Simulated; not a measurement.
# Ionisation energy and size from Rb³⁺ to Pd³⁺

How do ionisation energy and radius run along this set of elements? Each needs two runs, the species and its ion; the difference of their energies is the Δ-SCF value.

Method: scalar-relativistic Kohn-Sham, LDA (Slater exchange, Perdew-Wang correlation), spin-polarised, spherical densities, finite nucleus; open shells are filled with parallel spins first. Code: a radial shooting solver on a logarithmic mesh, Libxc functionals.

## 1. What is computed

| Item | Value |
| --- | --- |
| species | Rb³⁺, Sr³⁺, Zr³⁺, Nb³⁺, Mo³⁺, Tc³⁺, Ru³⁺, Rh³⁺, Pd³⁺ |
| runs | 18, each species and its next ion |

## 2. Rb³⁺, [Ar] 3d10 4s2 4p4

The run's settings:

```text
Z 37
configuration [Ar] 3d10 4s2 4p4
relativity scalar-relativistic
functional lda,pw
spin polarised
nucleus finite rms 4.2036 fm
c 137.035999084
```

## 3. Rb⁴⁺, [Ar] 3d10 4s2 4p3

The run's settings:

```text
Z 37
configuration [Ar] 3d10 4s2 4p3
relativity scalar-relativistic
functional lda,pw
spin polarised
nucleus finite rms 4.2036 fm
c 137.035999084
```

## 4. Sr³⁺, [Ar] 3d10 4s2 4p5

The run's settings:

```text
Z 38
configuration [Ar] 3d10 4s2 4p5
relativity scalar-relativistic
functional lda,pw
spin polarised
nucleus finite rms 4.224 fm
c 137.035999084
```

## 5. Sr⁴⁺, [Ar] 3d10 4s2 4p4

The run's settings:

```text
Z 38
configuration [Ar] 3d10 4s2 4p4
relativity scalar-relativistic
functional lda,pw
spin polarised
nucleus finite rms 4.224 fm
c 137.035999084
```

## 6. Zr³⁺, [Kr] 4d1

The run's settings:

```text
Z 40
configuration [Kr] 4d1
relativity scalar-relativistic
functional lda,pw
spin polarised
nucleus finite rms 4.2694 fm
c 137.035999084
```

## 7. Zr⁴⁺, [Kr]

Settings, as their differences from step 6:

```diff
@@ -1,3 +1,3 @@
 Z 40
-configuration [Kr] 4d1
+configuration [Kr]
 relativity scalar-relativistic
```

## 8. Nb³⁺, [Kr] 4d2

The run's settings:

```text
Z 41
configuration [Kr] 4d2
relativity scalar-relativistic
functional lda,pw
spin polarised
nucleus finite rms 4.324 fm
c 137.035999084
```

## 9. Nb⁴⁺, [Kr] 4d1

Settings, as their differences from step 8:

```diff
@@ -1,3 +1,3 @@
 Z 41
-configuration [Kr] 4d2
+configuration [Kr] 4d1
 relativity scalar-relativistic
```

## 10. Mo³⁺, [Kr] 4d3

The run's settings:

```text
Z 42
configuration [Kr] 4d3
relativity scalar-relativistic
functional lda,pw
spin polarised
nucleus finite rms 4.4091 fm
c 137.035999084
```

## 11. Mo⁴⁺, [Kr] 4d2

Settings, as their differences from step 10:

```diff
@@ -1,3 +1,3 @@
 Z 42
-configuration [Kr] 4d3
+configuration [Kr] 4d2
 relativity scalar-relativistic
```

## 12. Tc³⁺, [Kr] 4d4

The run's settings:

```text
Z 43
configuration [Kr] 4d4
relativity scalar-relativistic
functional lda,pw
spin polarised
nucleus finite rms 4.4112 fm
c 137.035999084
```

## 13. Tc⁴⁺, [Kr] 4d3

Settings, as their differences from step 12:

```diff
@@ -1,3 +1,3 @@
 Z 43
-configuration [Kr] 4d4
+configuration [Kr] 4d3
 relativity scalar-relativistic
```

## 14. Ru³⁺, [Kr] 4d5

The run's settings:

```text
Z 44
configuration [Kr] 4d5
relativity scalar-relativistic
functional lda,pw
spin polarised
nucleus finite rms 4.4809 fm
c 137.035999084
```

## 15. Ru⁴⁺, [Kr] 4d4

Settings, as their differences from step 14:

```diff
@@ -1,3 +1,3 @@
 Z 44
-configuration [Kr] 4d5
+configuration [Kr] 4d4
 relativity scalar-relativistic
```

## 16. Rh³⁺, [Kr] 4d6

The run's settings:

```text
Z 45
configuration [Kr] 4d6
relativity scalar-relativistic
functional lda,pw
spin polarised
nucleus finite rms 4.4945 fm
c 137.035999084
```

## 17. Rh⁴⁺, [Kr] 4d5

Settings, as their differences from step 16:

```diff
@@ -1,3 +1,3 @@
 Z 45
-configuration [Kr] 4d6
+configuration [Kr] 4d5
 relativity scalar-relativistic
```

## 18. Pd³⁺, [Kr] 4d7

The run's settings:

```text
Z 46
configuration [Kr] 4d7
relativity scalar-relativistic
functional lda,pw
spin polarised
nucleus finite rms 4.5318 fm
c 137.035999084
```

## 19. Pd⁴⁺, [Kr] 4d6

Settings, as their differences from step 18:

```diff
@@ -1,3 +1,3 @@
 Z 46
-configuration [Kr] 4d7
+configuration [Kr] 4d6
 relativity scalar-relativistic
```

What does the calculation give? Wanted: for each run, species; configuration; Δ-SCF; NIST; −ε(HOMO); its level; widest level; its <r>.

The runs gave:

```csv
species,configuration,Δ-SCF (eV),NIST (eV),−ε(HOMO) (eV),its level,widest level,its <r> (bohr)
Rb³⁺,[Ar] 3d10 4s2 4p4,52.247,52.2 (semi-emp.),45.846,4p,4p,1.58
Sr³⁺,[Ar] 3d10 4s2 4p5,56.682,56.280 (semi-emp.),49.838,4p,4p,1.49
Zr³⁺,[Kr] 4d1,34.573,34.418 (exp.),28.735,4d,4d,1.83
Nb³⁺,[Kr] 4d2,37.624,37.61 (exp.),31.440,4d,4d,1.71
Mo³⁺,[Kr] 4d3,40.528,40.3 (semi-emp.),34.021,4d,4d,1.60
Tc³⁺,[Kr] 4d4,43.335,41 (theory),36.517,4d,4d,1.51
Ru³⁺,[Kr] 4d5,46.070,45 (theory),38.952,4d,4d,1.43
Rh³⁺,[Kr] 4d6,45.062,42 (theory),38.000,4d,4d,1.38
Pd³⁺,[Kr] 4d7,48.026,46 (theory),40.635,4d,4d,1.31
```

In words: Reference values: NIST Atomic Spectra Database (exp. measured, semi-emp. semi-empirical, theory a theoretical value adopted there). By these runs, which need not match the measured order, Sr³⁺ holds its electron most tightly (56.682 eV) and Zr³⁺ least (34.573 eV); the widest outer orbital is the 4d of Zr³⁺. Against the measured or semi-empirical entries the Δ-SCF values err by +0.4 % on average (signed), at worst +0.7 % (Sr³⁺). Elements between those listed are not part of this session, or gave no valid solution. Open shells are spherical and high-spin; term and fine-structure splittings are not resolved.

**Sources of the measured values.**

From NIST Atomic Spectra Database: ionisation energy of Zr³⁺ 34.4184 eV; ionisation energy of Nb³⁺ 37.611 ± 0.022 eV.

Cost: 18 timed runs behind this took 0.14 to 0.17 s of wall time each (median 0.16 s), on one thread (processor not recorded).
